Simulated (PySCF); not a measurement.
# The bond of GeSe, level by level

What are the lowest state that PBE0 finds, the bond length, vibrational wavenumber and bond energy of GeSe, and how much do these hang on the method?

Method: Ge def2-TZVPPD, Se def2-TZVPPD, no relativity; program: PySCF 2.14.0.

**Experimental background.**

From Huber and Herzberg, Constants of Diatomic Molecules, 1979, for the gas: bond length Re 2.13463 Å; harmonic wavenumber ωe 408.7 cm⁻¹.

How close the calculation comes is told below.

## (1) Set-up

Settings of the job:

```json
{
 "atoms": "Ge, Se",
 "charge": "0",
 "basis": "Ge def2-TZVPPD, Se def2-TZVPPD",
 "Hamiltonian": "no relativity",
 "basis functions": "111",
 "electrons treated": "66",
 "masses in u": "73.9212, 79.9165",
 "levels": "PBE0, PBE, r²SCAN, BP86, TPSS, PBEsol, revPBE, BLYP, ωB97M-V, HF, MP2, SCS-MP2, CCSD, CCSD(T)",
 "grid": "80 radial by 434 angular points",
 "occupations": "held fixed by the projection of orbital angular momentum",
 "dissociation limit": "Ge + Se, each in its ground configuration",
 "starting distance in angstrom": "2.275",
 "values of 2S to try": "0, 2, 4"
}
```

The run is started by

```bash
OMP_NUM_THREADS=2 python dia.py task.json out
```

After the search, every level is run at each distance in turn; below they are sorted by level.

## (2) State search with unrestricted PBE0

Unrestricted PBE0 solutions at 2.275 Å, counted from the lowest. The search isn't exhaustive.

| 2Ms+1 | unpaired | term | E (eV) | ⟨S²⟩ | ⟨Lz²⟩ | μ (D) |
| --- | --- | --- | --- | --- | --- | --- |
| 1 | none | ¹Σ⁺ | 0.00 | 0.00 | 0.00 | -2.49 |
| 3 | π ↑↑ | not assigned | 2.24 | 2.01 | 2.01 | -0.13 |
| 3 | π ↑↑ | not assigned | 2.57 | 2.01 | 2.01 | -0.34 |
| 1 | π ↑↓ | not assigned | 2.63 | 1.01 | 2.02 | -0.42 |
| 3 | σ ↑, π ↑ | ³Π | 2.76 | 2.01 | 1.01 | -1.86 |
| 1 | σ ↓, π ↑ | not assigned | 3.03 | 1.02 | 1.01 | -1.70 |
| 5 | σ ↑, π ↑↑↑ | ⁵Π | 4.89 | 6.01 | 1.01 | 0.78 |
| 5 | π ↑↑↑↑ | ⁵Σ⁺ | 5.48 | 6.01 | 0.00 | 3.72 |
| 3 | σ ↑, π ↑ | ³Π | 5.55 | 2.01 | 1.02 | -0.37 |
| 3 | σ ↑↑ | ³Σ⁺ | 5.67 | 2.01 | 0.00 | -0.84 |
| 1 | σ ↓, π ↑ | not assigned | 5.70 | 1.01 | 1.01 | -0.35 |
| 1 | σ ↓, π ↑↑↓ | not assigned | 5.77 | 2.02 | 3.03 | 1.06 |
| 5 | σ ↑↑, π ↑↑ | not assigned | 7.61 | 6.01 | 2.01 | 0.51 |
| 5 | σ ↑↑, π ↑↑ | not assigned | 7.92 | 6.01 | 2.01 | 0.40 |

A term symbol stands only where ⟨S²⟩ and ⟨Lz²⟩ are near those of a pure state. A positive dipole means Ge(−)Se(+).

Followed over a short scan are these candidates:

| 2Ms+1 | unpaired | R at minimum (Å) | energy at minimum (eV) |
| --- | --- | --- | --- |
| 1 | none | 2.14 | 0.00 |
| 3 | π ↑↑ | not bracketed | ≤ 2.36 |
| 5 | σ ↑, π ↑↑↑ | not bracketed | ≤ 4.85 |

The search made 16 SCF attempts at the starting distance; with the short scans it took 60 s of wall time (2 threads of Arm Neoverse V1, shared host).

## (3) First curve: PBE0

State followed: ¹Σ⁺ (singlet), closed shell. The scan is laid around 2.145 Å.

The SCF at the reference distance, 2.145 Å, printed:

```text
******** <class 'pyscf.dft.uks_symm.SymAdaptedUKS'> ********
method = SymAdaptedUKS
initial guess = minao
damping factor = 0
level_shift factor = 0
DIIS = <class 'pyscf.scf.diis.CDIIS'>
diis_start_cycle = 1
diis_space = 10
diis_damp = 0
SCF conv_tol = 1e-09
SCF conv_tol_grad = None
SCF max_cycles = 60
direct_scf = False
max_memory 4900 MB (current use 979 MB)
number electrons alpha = 33  beta = 33
XC library pyscf.dft.libxc version 7.0.0
    S. Lehtola, C. Steigemann, M. J.T. Oliveira, and M. A.L. Marques.,  SoftwareX 7, 1–5 (2018)
XC functionals = PBE0
    C. Adamo and V. Barone.,  J. Chem. Phys. 110, 6158 (1999)
    M. Ernzerhof and G. E. Scuseria.,  J. Chem. Phys. 110, 5029 (1999)
small_rho_cutoff = 0
Overwritten attributes  get_occ get_hcore get_jk get_k get_j  of <class 'pyscf.dft.uks_symm.SymAdaptedUKS'>
<class 'pyscf.dft.uks_symm.SymAdaptedUKS'> does not have attributes  refdm
Set gradient conv threshold to 3.16228e-05
init E= -4478.03570677357
cycle= 1 E= -4478.04948924484  delta_E= -0.0138  |g|= 0.0153  |ddm|= 0.044
cycle= 2 E= -4478.04899389219  delta_E= 0.000495  |g|= 0.0313  |ddm|= 0.049
cycle= 3 E= -4478.04965123537  delta_E= -0.000657  |g|= 0.00579  |ddm|= 0.0339
cycle= 4 E= -4478.04967077949  delta_E= -1.95e-05  |g|= 0.00086  |ddm|= 0.00554
cycle= 5 E= -4478.04967105718  delta_E= -2.78e-07  |g|= 0.000157  |ddm|= 0.000656
cycle= 6 E= -4478.04967106169  delta_E= -4.51e-09  |g|= 5.44e-05  |ddm|= 0.000173
cycle= 7 E= -4478.04967106374  delta_E= -2.06e-09  |g|= 7.38e-06  |ddm|= 5.93e-05
cycle= 8 E= -4478.04967106377  delta_E= -3.09e-11  |g|= 1.15e-06  |ddm|= 1.29e-05
Extra cycle  E= -4478.04967106379  delta_E= -1.09e-11  |g|= 2.59e-06  |ddm|= 3.59e-06
converged SCF energy = -4478.04967106379  <S^2> = -2.8421709e-14  2S+1 = 1
```

Points of the scan, energies from the lowest:

| R (Å) | E (eV) | μ (D) | Mulliken charge of Ge (e) | Mayer bond order | ⟨S²⟩ | HOMO (eV) | LUMO (eV) |
| --- | --- | --- | --- | --- | --- | --- | --- |
| 1.8447 | 1.6434 | -0.54 | 0.02 | 2.32 | 0.00 | -7.42 | -1.79 |
| 1.9305 | 0.7246 | -0.93 | 0.10 | 2.30 | 0.00 | -7.55 | -2.00 |
| 2.0163 | 0.2220 | -1.32 | 0.17 | 2.28 | 0.00 | -7.65 | -2.21 |
| 2.0806 | 0.0462 | -1.62 | 0.22 | 2.27 | 0.00 | -7.69 | -2.36 |
| 2.1450 | 0.0000 | -1.91 | 0.25 | 2.26 | 0.00 | -7.61 | -2.51 |
| 2.2094 | 0.0536 | -2.20 | 0.28 | 2.26 | 0.00 | -7.45 | -2.65 |
| 2.2952 | 0.2397 | -2.57 | 0.31 | 2.26 | 0.00 | -7.25 | -2.84 |
| 2.4024 | 0.5977 | -3.02 | 0.32 | 2.27 | 0.00 | -7.04 | -3.06 |
| 2.5311 | 1.1350 | -3.52 | 0.33 | 2.28 | 0.00 | -6.82 | -3.30 |
| 2.7027 | 1.9277 | -4.12 | 0.33 | 2.29 | 0.00 | -6.58 | -3.58 |

Fit: Re = 2.140 Å, ωe = 416 cm⁻¹, ωexe = 0.759 cm⁻¹, αe = 0.000259 cm⁻¹, Be = 0.09588 cm⁻¹, De = 5.14 eV, μ = -1.89 D.

Orbitals nearest the gap at 2.145 Å:

| spin | orbital | ε (eV) | filled | made of |
| --- | --- | --- | --- | --- |
| both | σ | -34.39 | yes | Ge d 100 % |
| both | π | -34.38 | yes | Ge d 100 % |
| both | π | -34.38 | yes | Ge d 100 % |
| both | σ | -19.07 | yes | Se s 80 %, Ge s 12 % |
| both | σ | -12.76 | yes | Ge s 68 %, Se s 17 %, Se p 15 % |
| both | σ | -7.73 | yes | Se p 46 %, Ge p 36 %, Ge s 16 % |
| both | π | -7.61 | yes | Se p 74 %, Ge p 22 % |
| both | π | -7.61 | yes | Se p 74 %, Ge p 22 % |
| both | π | -2.51 | no | Ge p 70 %, Se p 21 % |
| both | π | -2.51 | no | Ge p 70 %, Se p 21 % |
| both | σ | 0.35 | no | Se p 43 %, Se s 29 %, Ge d 14 % |

Polarisability there: 86.4 bohr³ along the bond, 48.8 across it.

## (4) Orbitals, density and potential

The fields below are evaluated on a grid from the run's orbitals.

Frontier orbitals at PBE0, with the share of their density that lies nearest to each atom:

| orbital | energy (eV) | lies on |
| --- | --- | --- |
| HOMO-1 | -7.61 | Se2 74 %; Ge1 26 % |
| HOMO | -7.61 | Se2 75 %; Ge1 25 % |
| LUMO | -2.51 | Ge1 75 %; Se2 25 % |

ELF in a plane through or near 2 of the atoms.

Ten even steps from '0' (0.00) to '9' (0.97):
```
0000000000000011110000000000
0000001110001122222110000000
0001233322112234444332100000
0024566654323356666554211000
0136678764333456777665321000
0368899865444567777877532100
1589999753234677777788754200
2799998522212676322478865300
4899997246641573355248876310
4899996275662462757527876410
4899996275662462756527876410
4899997246641573356248876310
2799998522212676322478865300
1589999753234677777888754200
0368899865444567777877532100
0136678764333456777665321000
0024566654323356666554211000
0001233322112234444332100000
0000001110001122222110000000
0000000000000011110000000000
```
The map spans 7.3 Å across and 5.2 Å up, centred on the molecule. Atoms in the plane (x, y in Å): Ge1 (-1.1, 0.0), Se2 (1.1, 0.0).

On the surface of density 0.002 e/bohr³ the electrostatic potential runs, from the 1st to the 99th percentile, from -0.39 V near Se2 to 1.36 V near Ge1.

## (5) Excited determinants

State 2: triplet, unpaired electrons π ↑↑, an excited solution.

The SCF at the reference distance, 2.145 Å, printed:

```text
[... 13 set-up lines left out, the same as in an earlier log ...]
max_memory 4900 MB (current use 1052 MB)
number electrons alpha = 34  beta = 32
[... 7 set-up lines left out, the same as in an earlier log ...]
init E= -4477.93737448238
cycle= 1 E= -4477.94600859137  delta_E= -0.00863  |g|= 0.0101  |ddm|= 0.045
cycle= 2 E= -4477.94599177609  delta_E= 1.68e-05  |g|= 0.0129  |ddm|= 0.0293
cycle= 3 E= -4477.94607857171  delta_E= -8.68e-05  |g|= 0.00201  |ddm|= 0.0146
cycle= 4 E= -4477.94607986849  delta_E= -1.3e-06  |g|= 0.000176  |ddm|= 0.00182
cycle= 5 E= -4477.94607988401  delta_E= -1.55e-08  |g|= 0.000144  |ddm|= 0.000344
cycle= 6 E= -4477.94607988837  delta_E= -4.36e-09  |g|= 1.7e-05  |ddm|= 9.25e-05
cycle= 7 E= -4477.94607988869  delta_E= -3.17e-10  |g|= 6.21e-06  |ddm|= 4.58e-05
Extra cycle  E= -4477.94607988869  delta_E= 3.64e-12  |g|= 8.1e-06  |ddm|= 1.8e-05
converged SCF energy = -4477.94607988869  <S^2> = 2.0086141  2S+1 = 3.0057373
```

Re = 2.396 Å, ωe = 277.3 cm⁻¹; the determinant mixes terms (⟨S²⟩ = 2.01, ⟨Lz²⟩ = 2.01), so these belong to no real state. Its minimum lies 2.34 eV above that of the lowest state.

State 3: ⁵Π (quintet), unpaired electrons σ ↑, π ↑↑↑, an excited solution.

The SCF at the reference distance, 2.145 Å, printed:

```text
[... 14 set-up lines left out, the same as in an earlier log ...]
number electrons alpha = 35  beta = 31
[... 7 set-up lines left out, the same as in an earlier log ...]
init E= -4477.83666105006
cycle= 1 E= -4477.84652975344  delta_E= -0.00987  |g|= 0.00728  |ddm|= 0.0417
cycle= 2 E= -4477.84654835645  delta_E= -1.86e-05  |g|= 0.00604  |ddm|= 0.0133
cycle= 3 E= -4477.84656712124  delta_E= -1.88e-05  |g|= 0.000599  |ddm|= 0.00616
cycle= 4 E= -4477.8465678472  delta_E= -7.26e-07  |g|= 0.000316  |ddm|= 0.00178
cycle= 5 E= -4477.84656800499  delta_E= -1.58e-07  |g|= 0.000119  |ddm|= 0.000956
cycle= 6 E= -4477.8465680207  delta_E= -1.57e-08  |g|= 6.45e-05  |ddm|= 0.000324
cycle= 7 E= -4477.84656802239  delta_E= -1.69e-09  |g|= 1.8e-05  |ddm|= 9.2e-05
cycle= 8 E= -4477.84656802259  delta_E= -2.06e-10  |g|= 2.53e-06  |ddm|= 2.79e-05
Extra cycle  E= -4477.84656802261  delta_E= -1.73e-11  |g|= 2.98e-06  |ddm|= 7.62e-06
converged SCF energy = -4477.84656802261  <S^2> = 6.0054784  2S+1 = 5.0021909
```

Re = 2.558 Å, ωe = 152.9 cm⁻¹, ωexe = 2.35 cm⁻¹, αe = 0.000820 cm⁻¹, Be = 0.06710 cm⁻¹, μ = 0.84 D. Its minimum lies 4.83 eV above that of the lowest state.

Energy (eV) from the lowest point of the lowest state:

| R (Å) | lowest | state 2 | state 3 |
| --- | --- | --- | --- |
| 1.845 | 1.643 | 6.030 | 8.793 |
| 1.931 | 0.725 | 4.629 | 7.385 |
| 2.016 | 0.222 | 3.671 | 6.415 |
| 2.081 | 0.046 | 3.173 | 5.901 |
| 2.145 | 0.000 | 2.819 | 5.527 |
| 2.209 | 0.054 | 2.580 | 5.260 |
| 2.295 | 0.240 | 2.400 | 5.031 |
| 2.402 | 0.598 | 2.337 | 4.884 |
| 2.531 | 1.135 | 2.420 | 4.829 |
| 2.703 | 1.928 | 2.689 | 4.853 |

## (6) PBE

Log of the SCF at 2.145 Å:

```text
[... 13 set-up lines left out, the same as in an earlier log ...]
max_memory 4900 MB (current use 1053 MB)
[... 3 set-up lines left out, the same as in an earlier log ...]
XC functionals = PBE
    J. P. Perdew, K. Burke, and M. Ernzerhof.,  Phys. Rev. Lett. 77, 3865 (1996)
    J. P. Perdew, K. Burke, and M. Ernzerhof.,  Phys. Rev. Lett. 78, 1396 (1997)
    J. P. Perdew, K. Burke, and M. Ernzerhof.,  Phys. Rev. Lett. 77, 3865 (1996)
    J. P. Perdew, K. Burke, and M. Ernzerhof.,  Phys. Rev. Lett. 78, 1396 (1997)
[... 2 set-up lines left out, the same as in an earlier log ...]
init E= -4477.9254839206
cycle= 1 E= -4477.9258904834  delta_E= -0.000407  |g|= 0.0944  |ddm|= 0.124
cycle= 2 E= -4477.90164053764  delta_E= 0.0242  |g|= 0.199  |ddm|= 0.243
cycle= 3 E= -4477.92095470743  delta_E= -0.0193  |g|= 0.108  |ddm|= 0.281
cycle= 4 E= -4477.92850037904  delta_E= -0.00755  |g|= 0.00522  |ddm|= 0.0926
cycle= 5 E= -4477.92852006796  delta_E= -1.97e-05  |g|= 0.00109  |ddm|= 0.00553
cycle= 6 E= -4477.92852008198  delta_E= -1.4e-08  |g|= 0.000569  |ddm|= 0.000727
cycle= 7 E= -4477.92852036997  delta_E= -2.88e-07  |g|= 7.86e-05  |ddm|= 0.00059
cycle= 8 E= -4477.92852037513  delta_E= -5.16e-09  |g|= 9.45e-06  |ddm|= 9.04e-05
cycle= 9 E= -4477.9285203752  delta_E= -6.82e-11  |g|= 1.26e-06  |ddm|= 1.2e-05
Extra cycle  E= -4477.92852037518  delta_E= 1.82e-11  |g|= 3.91e-06  |ddm|= 5.44e-06
converged SCF energy = -4477.92852037518  <S^2> = -3.5527137e-14  2S+1 = 1
```

Re = 2.166 Å, ωe = 392 cm⁻¹, ωexe = 0.792 cm⁻¹, αe = 0.000273 cm⁻¹, Be = 0.09356 cm⁻¹, De = 5.48 eV, μ = -1.75 D. 42 s of CPU time for 12 points, integrals apart.

## (7) r²SCAN

Output of the SCF at 2.145 Å:

```text
[... 17 set-up lines left out, the same as in an earlier log ...]
XC functionals = R2SCAN
    J. W. Furness, A. D. Kaplan, J. Ning, J. P. Perdew, and J. Sun.,  J. Phys. Chem. Lett. 11, 8208-8215 (2020)
    J. W. Furness, A. D. Kaplan, J. Ning, J. P. Perdew, and J. Sun.,  J. Phys. Chem. Lett. 11, 9248-9248 (2020)
    J. W. Furness, A. D. Kaplan, J. Ning, J. P. Perdew, and J. Sun.,  J. Phys. Chem. Lett. 11, 8208-8215 (2020)
    J. W. Furness, A. D. Kaplan, J. Ning, J. P. Perdew, and J. Sun.,  J. Phys. Chem. Lett. 11, 9248-9248 (2020)
[... 2 set-up lines left out, the same as in an earlier log ...]
init E= -4478.57233083425
cycle= 1 E= -4478.57338695221  delta_E= -0.00106  |g|= 0.0215  |ddm|= 0.116
cycle= 2 E= -4478.56911027624  delta_E= 0.00428  |g|= 0.0764  |ddm|= 0.104
cycle= 3 E= -4478.57375732287  delta_E= -0.00465  |g|= 0.00619  |ddm|= 0.0769
cycle= 4 E= -4478.57376757819  delta_E= -1.03e-05  |g|= 0.000695  |ddm|= 0.00406
cycle= 5 E= -4478.57376758721  delta_E= -9.02e-09  |g|= 0.000413  |ddm|= 0.000978
cycle= 6 E= -4478.57376771685  delta_E= -1.3e-07  |g|= 3.3e-05  |ddm|= 0.000462
cycle= 7 E= -4478.57376771733  delta_E= -4.82e-10  |g|= 7.12e-06  |ddm|= 8.04e-05
Extra cycle  E= -4478.57376771711  delta_E= 2.16e-10  |g|= 1.85e-05  |ddm|= 2.8e-05
converged SCF energy = -4478.57376771711  <S^2> = -3.5527137e-14  2S+1 = 1
```

Re = 2.143 Å, ωe = 410 cm⁻¹, ωexe = 0.793 cm⁻¹, αe = 0.000268 cm⁻¹, Be = 0.09559 cm⁻¹, De = 5.31 eV, μ = -1.70 D.

## (8) BP86 (GGA)

The SCF at the reference distance, 2.145 Å, printed:

```text
[... 17 set-up lines left out, the same as in an earlier log ...]
XC functionals = B88,P86
    A. D. Becke.,  Phys. Rev. A 38, 3098 (1988)
    J. P. Perdew.,  Phys. Rev. B 33, 8822 (1986)
[... 2 set-up lines left out, the same as in an earlier log ...]
init E= -4479.13798869314
cycle= 1 E= -4479.1389490904  delta_E= -0.00096  |g|= 0.0924  |ddm|= 0.16
cycle= 2 E= -4479.11344465352  delta_E= 0.0255  |g|= 0.201  |ddm|= 0.249
cycle= 3 E= -4479.13441768259  delta_E= -0.021  |g|= 0.106  |ddm|= 0.283
cycle= 4 E= -4479.14156920607  delta_E= -0.00715  |g|= 0.00531  |ddm|= 0.0903
cycle= 5 E= -4479.14158758697  delta_E= -1.84e-05  |g|= 0.00132  |ddm|= 0.00595
cycle= 6 E= -4479.14158799787  delta_E= -4.11e-07  |g|= 0.000548  |ddm|= 0.000969
cycle= 7 E= -4479.14158826432  delta_E= -2.66e-07  |g|= 7.83e-05  |ddm|= 0.000558
cycle= 8 E= -4479.14158826917  delta_E= -4.84e-09  |g|= 7.27e-06  |ddm|= 8.58e-05
cycle= 9 E= -4479.14158826919  delta_E= -2.55e-11  |g|= 2.15e-06  |ddm|= 1.05e-05
Extra cycle  E= -4479.14158826915  delta_E= 4.18e-11  |g|= 8.52e-06  |ddm|= 1.13e-05
converged SCF energy = -4479.14158826915  <S^2> = -4.2632564e-14  2S+1 = 1
```

Re = 2.167 Å, ωe = 390 cm⁻¹, ωexe = 0.797 cm⁻¹, αe = 0.000276 cm⁻¹, Be = 0.09346 cm⁻¹, De = 5.48 eV, μ = -1.74 D.

## (9) TPSS

Output of the SCF at 2.145 Å:

```text
[... 17 set-up lines left out, the same as in an earlier log ...]
XC functionals = TPSS
    J. Tao, J. P. Perdew, V. N. Staroverov, and G. E. Scuseria.,  Phys. Rev. Lett. 91, 146401 (2003)
    J. P. Perdew, J. Tao, V. N. Staroverov, and G. E. Scuseria.,  J. Chem. Phys. 120, 6898 (2004)
    J. Tao, J. P. Perdew, V. N. Staroverov, and G. E. Scuseria.,  Phys. Rev. Lett. 91, 146401 (2003)
    J. P. Perdew, J. Tao, V. N. Staroverov, and G. E. Scuseria.,  J. Chem. Phys. 120, 6898 (2004)
[... 2 set-up lines left out, the same as in an earlier log ...]
init E= -4478.49589635032
cycle= 1 E= -4478.4967504961  delta_E= -0.000854  |g|= 0.103  |ddm|= 0.123
cycle= 2 E= -4478.48762833057  delta_E= 0.00912  |g|= 0.156  |ddm|= 0.162
cycle= 3 E= -4478.49007018651  delta_E= -0.00244  |g|= 0.108  |ddm|= 0.216
cycle= 4 E= -4478.49858577131  delta_E= -0.00852  |g|= 0.00534  |ddm|= 0.0987
cycle= 5 E= -4478.49860722114  delta_E= -2.14e-05  |g|= 0.000677  |ddm|= 0.00593
cycle= 6 E= -4478.49860727758  delta_E= -5.64e-08  |g|= 0.000374  |ddm|= 0.000957
cycle= 7 E= -4478.49860739714  delta_E= -1.2e-07  |g|= 4.92e-05  |ddm|= 0.000432
cycle= 8 E= -4478.49860739906  delta_E= -1.91e-09  |g|= 1.14e-05  |ddm|= 5.64e-05
cycle= 9 E= -4478.49860739915  delta_E= -9.37e-11  |g|= 8.42e-07  |ddm|= 1.21e-05
Extra cycle  E= -4478.49860739914  delta_E= 8.19e-12  |g|= 3.22e-06  |ddm|= 4.03e-06
converged SCF energy = -4478.49860739914  <S^2> = -4.2632564e-14  2S+1 = 1
```

Re = 2.156 Å, ωe = 398 cm⁻¹, ωexe = 0.800 cm⁻¹, αe = 0.000274 cm⁻¹, Be = 0.09445 cm⁻¹, De = 5.36 eV, μ = -1.76 D.

## (10) PBEsol (GGA)

Log of the SCF at 2.145 Å:

```text
[... 13 set-up lines left out, the same as in an earlier log ...]
max_memory 4900 MB (current use 1054 MB)
[... 3 set-up lines left out, the same as in an earlier log ...]
XC functionals = PBEsol
    J. P. Perdew, A. Ruzsinszky, G. I. Csonka, O. A. Vydrov, G. E. Scuseria, L. A. Constantin, X. Zhou, and K. Burke.,  Phys. Rev. Lett. 100, 136406 (2008)
    J. P. Perdew, A. Ruzsinszky, G. I. Csonka, O. A. Vydrov, G. E. Scuseria, L. A. Constantin, X. Zhou, and K. Burke.,  Phys. Rev. Lett. 100, 136406 (2008)
[... 2 set-up lines left out, the same as in an earlier log ...]
init E= -4474.8210663075
cycle= 1 E= -4474.82156764177  delta_E= -0.000501  |g|= 0.124  |ddm|= 0.138
cycle= 2 E= -4474.79123812857  delta_E= 0.0303  |g|= 0.234  |ddm|= 0.274
cycle= 3 E= -4474.80939125648  delta_E= -0.0182  |g|= 0.153  |ddm|= 0.345
cycle= 4 E= -4474.82527879917  delta_E= -0.0159  |g|= 0.00815  |ddm|= 0.133
cycle= 5 E= -4474.82532690626  delta_E= -4.81e-05  |g|= 0.00167  |ddm|= 0.00836
cycle= 6 E= -4474.82532689265  delta_E= 1.36e-08  |g|= 0.000903  |ddm|= 0.00108
cycle= 7 E= -4474.82532761396  delta_E= -7.21e-07  |g|= 0.000125  |ddm|= 0.000939
cycle= 8 E= -4474.82532762693  delta_E= -1.3e-08  |g|= 1.57e-05  |ddm|= 0.00014
cycle= 9 E= -4474.82532762708  delta_E= -1.49e-10  |g|= 2.08e-06  |ddm|= 1.83e-05
Extra cycle  E= -4474.82532762706  delta_E= 2.46e-11  |g|= 7.46e-06  |ddm|= 9.9e-06
converged SCF energy = -4474.82532762706  <S^2> = -4.2632564e-14  2S+1 = 1
```

Re = 2.151 Å, ωe = 400 cm⁻¹, ωexe = 0.793 cm⁻¹, αe = 0.000273 cm⁻¹, Be = 0.09489 cm⁻¹, De = 5.81 eV, μ = -1.66 D. 24 s of CPU time for 12 points, integrals apart.

## (11) revPBE (GGA)

Output of the SCF at 2.145 Å:

```text
[... 17 set-up lines left out, the same as in an earlier log ...]
XC functionals = PBE_R,PBE
    Y. Zhang and W. Yang.,  Phys. Rev. Lett. 80, 890 (1998)
[... 4 set-up lines left out, the same as in an earlier log ...]
init E= -4478.24157371645
cycle= 1 E= -4478.24203732501  delta_E= -0.000464  |g|= 0.081  |ddm|= 0.125
cycle= 2 E= -4478.22410774778  delta_E= 0.0179  |g|= 0.172  |ddm|= 0.208
cycle= 3 E= -4478.23858774297  delta_E= -0.0145  |g|= 0.0912  |ddm|= 0.24
cycle= 4 E= -4478.24397227329  delta_E= -0.00538  |g|= 0.00411  |ddm|= 0.0787
cycle= 5 E= -4478.24398488709  delta_E= -1.26e-05  |g|= 0.000748  |ddm|= 0.00445
cycle= 6 E= -4478.24398481303  delta_E= 7.41e-08  |g|= 0.000444  |ddm|= 0.000605
cycle= 7 E= -4478.24398498678  delta_E= -1.74e-07  |g|= 6.07e-05  |ddm|= 0.000468
cycle= 8 E= -4478.24398498993  delta_E= -3.15e-09  |g|= 8.38e-06  |ddm|= 7.31e-05
cycle= 9 E= -4478.24398498998  delta_E= -5.18e-11  |g|= 7.36e-07  |ddm|= 1.01e-05
Extra cycle  E= -4478.24398498999  delta_E= -6.37e-12  |g|= 1.29e-06  |ddm|= 2.36e-06
converged SCF energy = -4478.24398498999  <S^2> = -4.9737992e-14  2S+1 = 1
```

Re = 2.173 Å, ωe = 388 cm⁻¹, ωexe = 0.789 cm⁻¹, αe = 0.000273 cm⁻¹, Be = 0.09294 cm⁻¹, De = 5.19 eV, μ = -1.79 D.

## (12) BLYP (GGA)

Log of the SCF at 2.145 Å:

```text
[... 17 set-up lines left out, the same as in an earlier log ...]
XC functionals = BLYP
[... 1 set-up line left out, the same as in an earlier log ...]
    C. Lee, W. Yang, and R. G. Parr.,  Phys. Rev. B 37, 785 (1988)
    B. Miehlich, A. Savin, H. Stoll, and H. Preuss.,  Chem. Phys. Lett. 157, 200 (1989)
[... 2 set-up lines left out, the same as in an earlier log ...]
init E= -4478.70123273943
cycle= 1 E= -4478.70337599989  delta_E= -0.00214  |g|= 0.112  |ddm|= 0.266
cycle= 2 E= -4478.67534510867  delta_E= 0.028  |g|= 0.221  |ddm|= 0.262
cycle= 3 E= -4478.69324069883  delta_E= -0.0179  |g|= 0.141  |ddm|= 0.323
cycle= 4 E= -4478.7065910559  delta_E= -0.0134  |g|= 0.00672  |ddm|= 0.122
cycle= 5 E= -4478.70662072427  delta_E= -2.97e-05  |g|= 0.00179  |ddm|= 0.00751
cycle= 6 E= -4478.70662172693  delta_E= -1e-06  |g|= 0.000674  |ddm|= 0.00134
cycle= 7 E= -4478.70662212765  delta_E= -4.01e-07  |g|= 9.96e-05  |ddm|= 0.000686
cycle= 8 E= -4478.70662213523  delta_E= -7.59e-09  |g|= 9.65e-06  |ddm|= 0.000112
cycle= 9 E= -4478.70662213531  delta_E= -7.64e-11  |g|= 2.63e-06  |ddm|= 1.4e-05
Extra cycle  E= -4478.70662213522  delta_E= 9.55e-11  |g|= 1.09e-05  |ddm|= 1.41e-05
converged SCF energy = -4478.70662213522  <S^2> = -3.5527137e-14  2S+1 = 1
```

Re = 2.184 Å, ωe = 378 cm⁻¹, ωexe = 0.807 cm⁻¹, αe = 0.000281 cm⁻¹, Be = 0.09205 cm⁻¹, De = 5.33 eV, μ = -1.83 D. 24 s of CPU time for 12 points, integrals apart.

## (13) ωB97M-V (range-separated hybrid)

The SCF at the reference distance, 2.145 Å, printed:

```text
[... 17 set-up lines left out, the same as in an earlier log ...]
XC functionals = WB97M_V
    N. Mardirossian and M. Head-Gordon.,  J. Chem. Phys. 144, 214110 (2016)
** Following is NLC and NLC Grids **
NLC functional = WB97M_V
[... 2 set-up lines left out, the same as in an earlier log ...]
init E= -4478.34803612258
cycle= 1 E= -4478.34927185439  delta_E= -0.00124  |g|= 0.0117  |ddm|= 0.135
cycle= 2 E= -4478.34930716411  delta_E= -3.53e-05  |g|= 0.0129  |ddm|= 0.0362
cycle= 3 E= -4478.34936658066  delta_E= -5.94e-05  |g|= 0.00169  |ddm|= 0.00974
cycle= 4 E= -4478.34936988056  delta_E= -3.3e-06  |g|= 0.000584  |ddm|= 0.00464
cycle= 5 E= -4478.3493701974  delta_E= -3.17e-07  |g|= 0.000165  |ddm|= 0.00105
cycle= 6 E= -4478.34937025961  delta_E= -6.22e-08  |g|= 4.42e-05  |ddm|= 0.000575
cycle= 7 E= -4478.34937026529  delta_E= -5.68e-09  |g|= 2.4e-05  |ddm|= 0.000197
cycle= 8 E= -4478.34937026585  delta_E= -5.56e-10  |g|= 5.77e-06  |ddm|= 6.03e-05
Extra cycle  E= -4478.34937026586  delta_E= -1.18e-11  |g|= 5.44e-06  |ddm|= 1.49e-05
converged SCF energy = -4478.34937026586  <S^2> = -4.2632564e-14  2S+1 = 1
```

Re = 2.126 Å, ωe = 432 cm⁻¹, ωexe = 0.719 cm⁻¹, αe = 0.000247 cm⁻¹, Be = 0.09716 cm⁻¹, De = 5.03 eV, μ = -2.05 D.

(Part 1 of 2 ends here.)
